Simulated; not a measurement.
# WH₃ (quartet): PBE, BLYP, r2SCAN, PBE0, B3LYP over vertical spin and charge gaps and displaced geometries, def2-SVP, part 2 of 3


**17. r2SCAN, displaced geometry v2**

The input, in.yaml:

```yaml
crystal:
  periodic: [false, false, false]
  atoms:
    - {symbol: W, position_ang: [0.001411, 0.000530, -0.008046]}
    - {symbol: H, position_ang: [1.475460, 0.023078, 0.492448]}
    - {symbol: H, position_ang: [-0.921242, 1.388067, 0.481669]}
    - {symbol: H, position_ang: [-0.811656, -1.507863, 0.493480]}
basis:
  gaussian: {orbitals: def2-SVP}
magnetization: {spin_polarized: true, initial_magnetization: 3}
hamiltonian: {xc: {name: r2SCAN}}
```

Started as:

```sh
> dft run in.yaml --threads 1 --pin off --events-out ev --progress --plain --max-ram 2393MiB
```

Output (excerpt; [...] marks lines left out):

```text
Functional definition: r2SCAN
  name "r2SCAN"
  cite "Furness, Kaplan, Ning, Perdew & Sun, J. Phys. Chem. Lett. 11, 8208 (2020) doi:10.1021/acs.jpclett.0c02405"
  cite "Furness, Kaplan, Ning, Perdew & Sun, J. Phys. Chem. Lett. 11, 9248 (2020) doi:10.1021/acs.jpclett.0c03077"
  parent r2scan
[...]
481 factors; their error is unknown
[...]
mean field -1871.47043679 eV, -68.7752700237 hartree, gradient 3.3e-5 eV, S^2 3.786625; 0 other end points of the search recorded, 0 dependent functions left out
reference -1871.47045662 eV, -68.7752707526 hartree; 10, 7 occupied and 37, 40 virtual orbitals, 481 factors
Total energy: -1871.47045662 eV, -68.7752707526 hartree
```

Run time: 5.5 s. Hardware: 1 thread of Intel Xeon at 2.50GHz, shared host.

From the report: ⟨S²⟩ of the determinant 3.787 (pure quartet: 3.75).

From charge 0, quartet: +5.9 kcal/mol.

**18. PBE0, charge 0, quartet**

The input, in.yaml:

```yaml
crystal:
  periodic: [false, false, false]
  atoms:
    - {symbol: W, position_ang: [0.000018, 0.000018, -0.007849]}
    - {symbol: H, position_ang: [1.638941, 0.014192, 0.481052]}
    - {symbol: H, position_ang: [-0.834382, 1.411605, 0.478453]}
    - {symbol: H, position_ang: [-0.807904, -1.429056, 0.472050]}
basis:
  gaussian: {orbitals: def2-SVP}
magnetization: {spin_polarized: true, initial_magnetization: 3}
hamiltonian: {xc: {name: PBE0}}
output: {orbitals: {seedname: orbitals}}
```

Launched as before.

Output (excerpt; [...] marks lines left out):

```text
Functional definition: PBE0
  name "PBE0"
  cite "Adamo & Barone, J. Chem. Phys. 110, 6158 (1999) doi:10.1063/1.478522"
  cite "Perdew, Burke & Ernzerhof, Phys. Rev. Lett. 77, 3865 (1996) doi:10.1103/PhysRevLett.77.3865"
  parent pbe
[...]
521 factors; their error is unknown
[...]
mean field -1870.32758036 eV, -68.7332708246 hartree, gradient 2.6e-5 eV, S^2 3.782421; 0 other end points of the search recorded, 0 dependent functions left out
reference -1870.32761556 eV, -68.7332721183 hartree; 10, 7 occupied and 37, 40 virtual orbitals, 521 factors
Total energy: -1870.32761556 eV, -68.7332721183 hartree
```

It took 2.9 s on 1 thread of Intel Xeon at 2.50GHz, shared host.

From the report: ⟨S²⟩ of the determinant 3.782 (pure quartet: 3.75).

**19. PBE0, charge 0, doublet**

in.yaml: that of step 18 with these lines changed.

```diff
@@ -9,3 +9,3 @@
   gaussian: {orbitals: def2-SVP}
-magnetization: {spin_polarized: true, initial_magnetization: 3}
+magnetization: {spin_polarized: true, initial_magnetization: 1}
 hamiltonian: {xc: {name: PBE0}}
```

Same command.

Output (excerpt; [...] marks lines left out):

```text
Functional definition: PBE0
  name "PBE0"
  cite "Adamo & Barone, J. Chem. Phys. 110, 6158 (1999) doi:10.1063/1.478522"
  cite "Perdew, Burke & Ernzerhof, Phys. Rev. Lett. 77, 3865 (1996) doi:10.1103/PhysRevLett.77.3865"
  parent pbe
[...]
521 factors; their error is unknown
[...]
mean field -1869.59637392 eV, -68.7063994838 hartree, gradient 6.9e-6 eV, S^2 1.754323; 8 other end points of the search recorded, 0 dependent functions left out
reference -1869.59640816 eV, -68.7064007420 hartree; 9, 8 occupied and 38, 39 virtual orbitals, 521 factors
Total energy: -1869.59640816 eV, -68.7064007420 hartree
```

It took 15 s on 1 thread of Intel Xeon at 2.50GHz, shared host.

From the report: ⟨S²⟩ of the determinant 1.754 (pure doublet: 0.75). The determinant is far from a pure spin state, so its energy mixes those of several spin states (harmless only where they are near-degenerate, as at dissociation).

From charge 0, quartet: +16.9 kcal/mol.

**20. PBE0, charge 0, sextet**

in.yaml: that of step 19 with these lines changed.

```diff
@@ -9,4 +9,4 @@
   gaussian: {orbitals: def2-SVP}
-magnetization: {spin_polarized: true, initial_magnetization: 1}
+magnetization: {spin_polarized: true, initial_magnetization: 5}
 hamiltonian: {xc: {name: PBE0}}
-output: {orbitals: {seedname: orbitals}}
+output: {forces: true, orbitals: {seedname: orbitals}}
```

The command is unchanged.

Output (excerpt; [...] marks lines left out):

```text
Functional definition: PBE0
  name "PBE0"
  cite "Adamo & Barone, J. Chem. Phys. 110, 6158 (1999) doi:10.1063/1.478522"
  cite "Perdew, Burke & Ernzerhof, Phys. Rev. Lett. 77, 3865 (1996) doi:10.1103/PhysRevLett.77.3865"
  parent pbe
[...]
479 factors; integrals over basis functions are off by at most 1.0e-3 eV
[...]
mean field -1865.88346787 eV, -68.5699527028 hartree, gradient 1.0e-7 eV, S^2 8.769451; 12 other end points of the search recorded, 0 dependent functions left out
[...]
WARN: the results are in doubt because the forces break the atoms' symmetry
[...]
Total energy: -1865.88350845 eV, -68.5699541941 hartree
Atom 0 at     0.000018     0.000018    -0.007849 Å, force    -0.337118    -0.597986    -0.712442 eV/Å
Atom 1 at     1.638941     0.014192     0.481052 Å, force     2.322310    -1.043522     0.307706 eV/Å
Atom 2 at    -0.834382     1.411605     0.478453 Å, force    -2.092747     1.450971     0.303065 eV/Å
Atom 3 at    -0.807904    -1.429056     0.472050 Å, force     0.107555     0.190538     0.101670 eV/Å
Dipole moment:     0.193291     0.341784    -0.174064 e Å
In doubt: the forces break the atoms' symmetry
```

Wall time 32 s (1 thread of Intel Xeon at 2.50GHz, shared host).

From the report: ⟨S²⟩ of the determinant 8.769 (pure sextet: 8.75). Mind the lines of doubt at the end of the log.

From charge 0, quartet: +102.5 kcal/mol.

**21. PBE0, charge 1, triplet**

in.yaml: that of step 20 with these lines changed.

```diff
@@ -9,4 +9,5 @@
   gaussian: {orbitals: def2-SVP}
-magnetization: {spin_polarized: true, initial_magnetization: 5}
+total_charge: 1
+magnetization: {spin_polarized: true, initial_magnetization: 2}
 hamiltonian: {xc: {name: PBE0}}
-output: {forces: true, orbitals: {seedname: orbitals}}
+output: {orbitals: {seedname: orbitals}}
```

The command is unchanged.

Output (excerpt; [...] marks lines left out):

```text
Functional definition: PBE0
  name "PBE0"
  cite "Adamo & Barone, J. Chem. Phys. 110, 6158 (1999) doi:10.1063/1.478522"
  cite "Perdew, Burke & Ernzerhof, Phys. Rev. Lett. 77, 3865 (1996) doi:10.1103/PhysRevLett.77.3865"
  parent pbe
[...]
521 factors; their error is unknown
[...]
mean field -1861.52842943 eV, -68.4099079923 hartree, gradient 5.0e-6 eV, S^2 2.025270; 3 other end points of the search recorded, 0 dependent functions left out
reference -1861.52845691 eV, -68.4099090022 hartree; 9, 7 occupied and 38, 40 virtual orbitals, 521 factors
Total energy: -1861.52845691 eV, -68.4099090022 hartree
```

It took 21 s on 1 thread of Intel Xeon at 2.50GHz, shared host.

From the report: ⟨S²⟩ of the determinant 2.025 (pure triplet: 2.00).

From charge 0, quartet: +202.9 kcal/mol.

The fields below are evaluated on a grid from the run's orbitals.

Frontier orbitals at PBE0/def2-SVP (alpha spin), with the share of their density that lies nearest to each atom:

```csv
orbital,energy (eV),lies on
HOMO,-14.10,"W1 76 %; H3, H4 about 9 % each; H2 7 %"
LUMO,-11.12,"W1 74 %; H2 11 %; H3, H4 about 7 % each"
```

ELF in a plane through or near 3 of the atoms.

Values, 10 rows by 14 columns:
```
0.00 0.00 0.00 0.00 0.00 0.00 0.00 0.00 0.00 0.00 0.00 0.00 0.00 0.00
0.00 0.00 0.00 0.00 0.00 0.00 0.07 0.13 0.02 0.00 0.00 0.00 0.00 0.00
0.00 0.00 0.00 0.00 0.03 0.74 1.00 1.00 0.97 0.29 0.00 0.00 0.00 0.00
0.00 0.00 0.00 0.00 0.06 0.67 0.99 1.00 0.96 0.26 0.01 0.00 0.00 0.00
0.00 0.00 0.00 0.02 0.04 0.10 0.34 0.42 0.19 0.06 0.03 0.01 0.00 0.00
0.00 0.00 0.48 0.97 0.98 0.76 0.59 0.74 0.50 0.95 0.99 0.89 0.09 0.00
0.00 0.01 0.64 1.00 1.00 1.00 0.36 0.05 0.92 1.00 1.00 0.96 0.14 0.00
0.00 0.00 0.04 0.62 0.92 0.76 0.10 0.02 0.41 0.90 0.85 0.26 0.00 0.00
0.00 0.00 0.00 0.00 0.00 0.00 0.00 0.00 0.00 0.00 0.00 0.00 0.00 0.00
0.00 0.00 0.00 0.00 0.00 0.00 0.00 0.00 0.00 0.00 0.00 0.00 0.00 0.00
```
The map spans 8.0 Å across and 8.5 Å up, centred on the molecule. Atoms in the plane (x, y in Å): H2 (0.0, 1.6), H3 (-1.4, -0.8), H4 (1.4, -0.8).

log10 of the density (e/Å³) in the same plane.

Ten even steps from '0' (-4.0) to '9' (0.6):
```
0000000000000000000000000000
0000000000001111000000000000
0000000001122222211000000000
0000000012334444332100000000
0000000123455665543210000000
0000001234567777654321000000
0000012234567887654322100000
0000112345677887765432110000
0001123455678888765543211000
0001234566789999876654321000
0012345678889999888765432100
0012456788888888888876542100
0012345678877667788765432100
0012345566665555666655432100
0001233445544444455443321000
0000112233333223333322110000
0000000111111111111110000000
0000000000000000000000000000
0000000000000000000000000000
0000000000000000000000000000
```
The map spans 8.0 Å across and 8.5 Å up, centred on the molecule. Atoms in the plane (x, y in Å): H2 (0.0, 1.6), H3 (-1.4, -0.8), H4 (1.4, -0.8).

On the surface of density 0.002 e/bohr³ the electrostatic potential runs from 4.95 to 9.13 V.

The spin density lies nearest to W1 76 %; H2, H3, H4 about 8 % each.

**22. PBE0, charge 1, quintet**

in.yaml: that of step 21 with these lines changed.

```diff
@@ -10,3 +10,3 @@
 total_charge: 1
-magnetization: {spin_polarized: true, initial_magnetization: 2}
+magnetization: {spin_polarized: true, initial_magnetization: 4}
 hamiltonian: {xc: {name: PBE0}}
```

Launched as before.

Output (excerpt; [...] marks lines left out):

```text
Functional definition: PBE0
  name "PBE0"
  cite "Adamo & Barone, J. Chem. Phys. 110, 6158 (1999) doi:10.1063/1.478522"
  cite "Perdew, Burke & Ernzerhof, Phys. Rev. Lett. 77, 3865 (1996) doi:10.1103/PhysRevLett.77.3865"
  parent pbe
[...]
521 factors; their error is unknown
[...]
mean field -1859.27296389 eV, -68.3270211623 hartree, gradient 4.4e-6 eV, S^2 6.011881; 6 other end points of the search recorded, 0 dependent functions left out
reference -1859.27299179 eV, -68.3270221879 hartree; 10, 6 occupied and 37, 41 virtual orbitals, 521 factors
Total energy: -1859.27299179 eV, -68.3270221879 hartree
```

Run time: 18 s. Hardware: 1 thread of Intel Xeon at 2.50GHz, shared host.

From the report: ⟨S²⟩ of the determinant 6.012 (pure quintet: 6.00).

From charge 0, quartet: +254.9 kcal/mol.

**23. PBE0, displaced geometry v1**

The input, in.yaml:

```yaml
crystal:
  periodic: [false, false, false]
  atoms:
    - {symbol: W, position_ang: [0.000069, -0.000022, -0.007369]}
    - {symbol: H, position_ang: [1.638159, -0.001991, 0.470379]}
    - {symbol: H, position_ang: [-0.787200, 1.454733, 0.425166]}
    - {symbol: H, position_ang: [-0.863499, -1.448743, 0.448566]}
basis:
  gaussian: {orbitals: def2-SVP}
magnetization: {spin_polarized: true, initial_magnetization: 3}
hamiltonian: {xc: {name: PBE0}}
output: {orbitals: {seedname: orbitals}}
```

Launched as before.

Output (excerpt; [...] marks lines left out):

```text
Functional definition: PBE0
  name "PBE0"
  cite "Adamo & Barone, J. Chem. Phys. 110, 6158 (1999) doi:10.1063/1.478522"
  cite "Perdew, Burke & Ernzerhof, Phys. Rev. Lett. 77, 3865 (1996) doi:10.1103/PhysRevLett.77.3865"
  parent pbe
[...]
521 factors; their error is unknown
[...]
mean field -1870.31558111 eV, -68.7328298604 hartree, gradient 2.6e-5 eV, S^2 3.783889; 0 other end points of the search recorded, 0 dependent functions left out
reference -1870.31561639 eV, -68.7328311569 hartree; 10, 7 occupied and 37, 40 virtual orbitals, 521 factors
Total energy: -1870.31561639 eV, -68.7328311569 hartree
```

Wall time 3.1 s (1 thread of Intel Xeon at 2.50GHz, shared host).

From the report: ⟨S²⟩ of the determinant 3.784 (pure quartet: 3.75).

From charge 0, quartet: +0.3 kcal/mol.

Orbitals, density, ELF and potential are computed afterwards from the orbital file.

Frontier orbitals at PBE0/def2-SVP (alpha spin), with the share of their density that lies nearest to each atom:

```csv
orbital,energy (eV),lies on
HOMO-1,-6.50,"W1 74 %; H2, H3 about 10 % each; H4 7 %"
HOMO,-6.49,"W1 73 %; H2, H3, H4 about 9 % each"
LUMO,-2.07,"W1 40 %; H2, H3, H4 about 20 % each"
```

ELF in a plane through or near 3 of the atoms.

Ten even steps from ' ' (0.00) to '@' (1.00):
```
                                                        
                                                        
                    ....                                
              ::**##%%%%**--..                          
            ==%%@@@@@@@@@@**::                          
          --%%@@@@@@@@@@@@%%--        ......            
          ==%%@@@@@@@@@@@@**::..  ..--**####**::        
          ::**@@@@@@@@@@**--::::..==%%@@@@@@@@%%..      
            ::==++****==--++**++--%%@@@@@@@@@@@@--      
                ......==##%%%%**--%%@@@@@@@@@@@@==      
                    ..++####%%**--##@@@@@@@@@@@@==      
                ..::::--==++**++--==%%@@@@@@@@%%..      
            ..--**%%@@@@##++--::....--**%%%%##==        
            --##@@@@@@@@@@@@**::      ........          
            --%%@@@@@@@@@@@@%%==..                      
            ..**@@@@@@@@@@@@%%==..                      
              ..++%%@@@@@@%%**::                        
                  ..--==--::                            
                                                        
                                                        
```
The map spans 8.6 Å across and 8.2 Å up, centred on the molecule. Atoms in the plane (x, y in Å): H2 (-0.7, -1.5), H3 (-1.0, 1.3), H4 (1.7, 0.2).

On the surface of density 0.002 e/bohr³ the electrostatic potential runs from -0.52 to 2.55 V.

The spin density lies nearest to W1 75 %; H2, H3, H4 about 8 % each.

**24. PBE0, displaced geometry v2**

The input, in.yaml:

```yaml
crystal:
  periodic: [false, false, false]
  atoms:
    - {symbol: W, position_ang: [0.001411, 0.000530, -0.008046]}
    - {symbol: H, position_ang: [1.475460, 0.023078, 0.492448]}
    - {symbol: H, position_ang: [-0.921242, 1.388067, 0.481669]}
    - {symbol: H, position_ang: [-0.811656, -1.507863, 0.493480]}
basis:
  gaussian: {orbitals: def2-SVP}
magnetization: {spin_polarized: true, initial_magnetization: 3}
hamiltonian: {xc: {name: PBE0}}
output: {orbitals: {seedname: orbitals}}
```

Same command.

Output (excerpt; [...] marks lines left out):

```text
Functional definition: PBE0
  name "PBE0"
  cite "Adamo & Barone, J. Chem. Phys. 110, 6158 (1999) doi:10.1063/1.478522"
  cite "Perdew, Burke & Ernzerhof, Phys. Rev. Lett. 77, 3865 (1996) doi:10.1103/PhysRevLett.77.3865"
  parent pbe
[...]
521 factors; their error is unknown
[...]
mean field -1870.07450344 eV, -68.7239704195 hartree, gradient 4.5e-5 eV, S^2 3.781898; 0 other end points of the search recorded, 0 dependent functions left out
reference -1870.07453892 eV, -68.7239717234 hartree; 10, 7 occupied and 37, 40 virtual orbitals, 521 factors
Total energy: -1870.07453892 eV, -68.7239717234 hartree
```

Wall time 3.2 s (1 thread of Intel Xeon at 2.50GHz, shared host).

From the report: ⟨S²⟩ of the determinant 3.782 (pure quartet: 3.75).

From charge 0, quartet: +5.8 kcal/mol.

**25. B3LYP, charge 0, quartet**

The input, in.yaml:

```yaml
crystal:
  periodic: [false, false, false]
  atoms:
    - {symbol: W, position_ang: [0.000018, 0.000018, -0.007849]}
    - {symbol: H, position_ang: [1.638941, 0.014192, 0.481052]}
    - {symbol: H, position_ang: [-0.834382, 1.411605, 0.478453]}
    - {symbol: H, position_ang: [-0.807904, -1.429056, 0.472050]}
basis:
  gaussian: {orbitals: def2-SVP}
magnetization: {spin_polarized: true, initial_magnetization: 3}
hamiltonian: {xc: {name: B3LYP}}
```

Launched as before.

Output (excerpt; [...] marks lines left out):

```text
Functional definition: B3LYP
  name "B3LYP"
  cite "Stephens, Devlin, Chabalowski & Frisch, J. Phys. Chem. 98, 11623 (1994) doi:10.1021/j100096a001"
  cite "Becke, Phys. Rev. A 38, 3098 (1988) doi:10.1103/PhysRevA.38.3098"
  cite "Lee, Yang & Parr, Phys. Rev. B 37, 785 (1988) doi:10.1103/PhysRevB.37.785"
  cite "Vosko, Wilk & Nusair, Can. J. Phys. 58, 1200 (1980) doi:10.1139/p80-159"
[...]
521 factors; their error is unknown
[...]
mean field -1871.57112725 eV, -68.7789703300 hartree, gradient 1.6e-5 eV, S^2 3.771952; 0 other end points of the search recorded, 0 dependent functions left out
reference -1871.57136158 eV, -68.7789789414 hartree; 10, 7 occupied and 37, 40 virtual orbitals, 521 factors
Total energy: -1871.57136158 eV, -68.7789789414 hartree
```

It took 3.1 s on 1 thread of Intel Xeon at 2.50GHz, shared host.

From the report: ⟨S²⟩ of the determinant 3.772 (pure quartet: 3.75).

**26. B3LYP, charge 0, doublet**

in.yaml: that of step 25 with these lines changed.

```diff
@@ -9,3 +9,3 @@
   gaussian: {orbitals: def2-SVP}
-magnetization: {spin_polarized: true, initial_magnetization: 3}
+magnetization: {spin_polarized: true, initial_magnetization: 1}
 hamiltonian: {xc: {name: B3LYP}}
```

Launched as before.

Output (excerpt; [...] marks lines left out):

```text
Functional definition: B3LYP
  name "B3LYP"
  cite "Stephens, Devlin, Chabalowski & Frisch, J. Phys. Chem. 98, 11623 (1994) doi:10.1021/j100096a001"
  cite "Becke, Phys. Rev. A 38, 3098 (1988) doi:10.1103/PhysRevA.38.3098"
  cite "Lee, Yang & Parr, Phys. Rev. B 37, 785 (1988) doi:10.1103/PhysRevB.37.785"
  cite "Vosko, Wilk & Nusair, Can. J. Phys. 58, 1200 (1980) doi:10.1139/p80-159"
[...]
521 factors; their error is unknown
[...]
mean field -1870.96867917 eV, -68.7568307716 hartree, gradient 2.4e-6 eV, S^2 1.751142; 14 other end points of the search recorded, 0 dependent functions left out
reference -1870.96891216 eV, -68.7568393336 hartree; 9, 8 occupied and 38, 39 virtual orbitals, 521 factors
Total energy: -1870.96891216 eV, -68.7568393336 hartree
```

It took 16 s on 1 thread of Intel Xeon at 2.50GHz, shared host.

From the report: ⟨S²⟩ of the determinant 1.751 (pure doublet: 0.75). The determinant is far from a pure spin state, so its energy mixes those of several spin states (harmless only where they are near-degenerate, as at dissociation).

From charge 0, quartet: +13.9 kcal/mol.

**27. B3LYP, charge 0, sextet**

in.yaml: that of step 26 with these lines changed.

```diff
@@ -9,3 +9,3 @@
   gaussian: {orbitals: def2-SVP}
-magnetization: {spin_polarized: true, initial_magnetization: 1}
+magnetization: {spin_polarized: true, initial_magnetization: 5}
 hamiltonian: {xc: {name: B3LYP}}
```

Same command.

Output (excerpt; [...] marks lines left out):

```text
Functional definition: B3LYP
  name "B3LYP"
  cite "Stephens, Devlin, Chabalowski & Frisch, J. Phys. Chem. 98, 11623 (1994) doi:10.1021/j100096a001"
  cite "Becke, Phys. Rev. A 38, 3098 (1988) doi:10.1103/PhysRevA.38.3098"
  cite "Lee, Yang & Parr, Phys. Rev. B 37, 785 (1988) doi:10.1103/PhysRevB.37.785"
  cite "Vosko, Wilk & Nusair, Can. J. Phys. 58, 1200 (1980) doi:10.1139/p80-159"
[...]
521 factors; their error is unknown
[...]
mean field -1867.01530875 eV, -68.6115470882 hartree, gradient 7.1e-6 eV, S^2 8.765142; 14 other end points of the search recorded, 0 dependent functions left out
reference -1867.01554465 eV, -68.6115557573 hartree; 11, 6 occupied and 36, 41 virtual orbitals, 521 factors
Total energy: -1867.01554465 eV, -68.6115557573 hartree
```

It took 30 s on 1 thread of Intel Xeon at 2.50GHz, shared host.

From the report: ⟨S²⟩ of the determinant 8.765 (pure sextet: 8.75).

From charge 0, quartet: +105.1 kcal/mol.

**28. B3LYP, charge 1, triplet**

in.yaml: that of step 27 with these lines changed.

```diff
@@ -9,3 +9,4 @@
   gaussian: {orbitals: def2-SVP}
-magnetization: {spin_polarized: true, initial_magnetization: 5}
+total_charge: 1
+magnetization: {spin_polarized: true, initial_magnetization: 2}
 hamiltonian: {xc: {name: B3LYP}}
```

Same command.

Output (excerpt; [...] marks lines left out):

```text
Functional definition: B3LYP
  name "B3LYP"
  cite "Stephens, Devlin, Chabalowski & Frisch, J. Phys. Chem. 98, 11623 (1994) doi:10.1021/j100096a001"
  cite "Becke, Phys. Rev. A 38, 3098 (1988) doi:10.1103/PhysRevA.38.3098"
  cite "Lee, Yang & Parr, Phys. Rev. B 37, 785 (1988) doi:10.1103/PhysRevB.37.785"
  cite "Vosko, Wilk & Nusair, Can. J. Phys. 58, 1200 (1980) doi:10.1139/p80-159"
[...]
521 factors; their error is unknown
[...]
mean field -1862.85620769 eV, -68.4587029432 hartree, gradient 8.4e-6 eV, S^2 2.017036; 3 other end points of the search recorded, 0 dependent functions left out
reference -1862.85642461 eV, -68.4587109150 hartree; 9, 7 occupied and 38, 40 virtual orbitals, 521 factors
Total energy: -1862.85642461 eV, -68.4587109150 hartree
```

Wall time 14 s (1 thread of Intel Xeon at 2.50GHz, shared host).

From the report: ⟨S²⟩ of the determinant 2.017 (pure triplet: 2.00).

From charge 0, quartet: +201.0 kcal/mol.

**29. B3LYP, charge 1, quintet**

in.yaml: that of step 28 with these lines changed.

```diff
@@ -10,3 +10,3 @@
 total_charge: 1
-magnetization: {spin_polarized: true, initial_magnetization: 2}
+magnetization: {spin_polarized: true, initial_magnetization: 4}
 hamiltonian: {xc: {name: B3LYP}}
```

Same command.

Output (excerpt; [...] marks lines left out):

```text
Functional definition: B3LYP
  name "B3LYP"
  cite "Stephens, Devlin, Chabalowski & Frisch, J. Phys. Chem. 98, 11623 (1994) doi:10.1021/j100096a001"
  cite "Becke, Phys. Rev. A 38, 3098 (1988) doi:10.1103/PhysRevA.38.3098"
  cite "Lee, Yang & Parr, Phys. Rev. B 37, 785 (1988) doi:10.1103/PhysRevB.37.785"
  cite "Vosko, Wilk & Nusair, Can. J. Phys. 58, 1200 (1980) doi:10.1139/p80-159"
[...]
521 factors; their error is unknown
[...]
mean field -1860.45179442 eV, -68.3703423855 hartree, gradient 8.6e-6 eV, S^2 6.006525; 8 other end points of the search recorded, 0 dependent functions left out
reference -1860.45200792 eV, -68.3703502316 hartree; 10, 6 occupied and 37, 41 virtual orbitals, 521 factors
Total energy: -1860.45200792 eV, -68.3703502316 hartree
```

Run time: 23 s. Hardware: 1 thread of Intel Xeon at 2.50GHz, shared host.

From the report: ⟨S²⟩ of the determinant 6.007 (pure quintet: 6.00).

From charge 0, quartet: +256.4 kcal/mol.

[end of part 2 of 3]
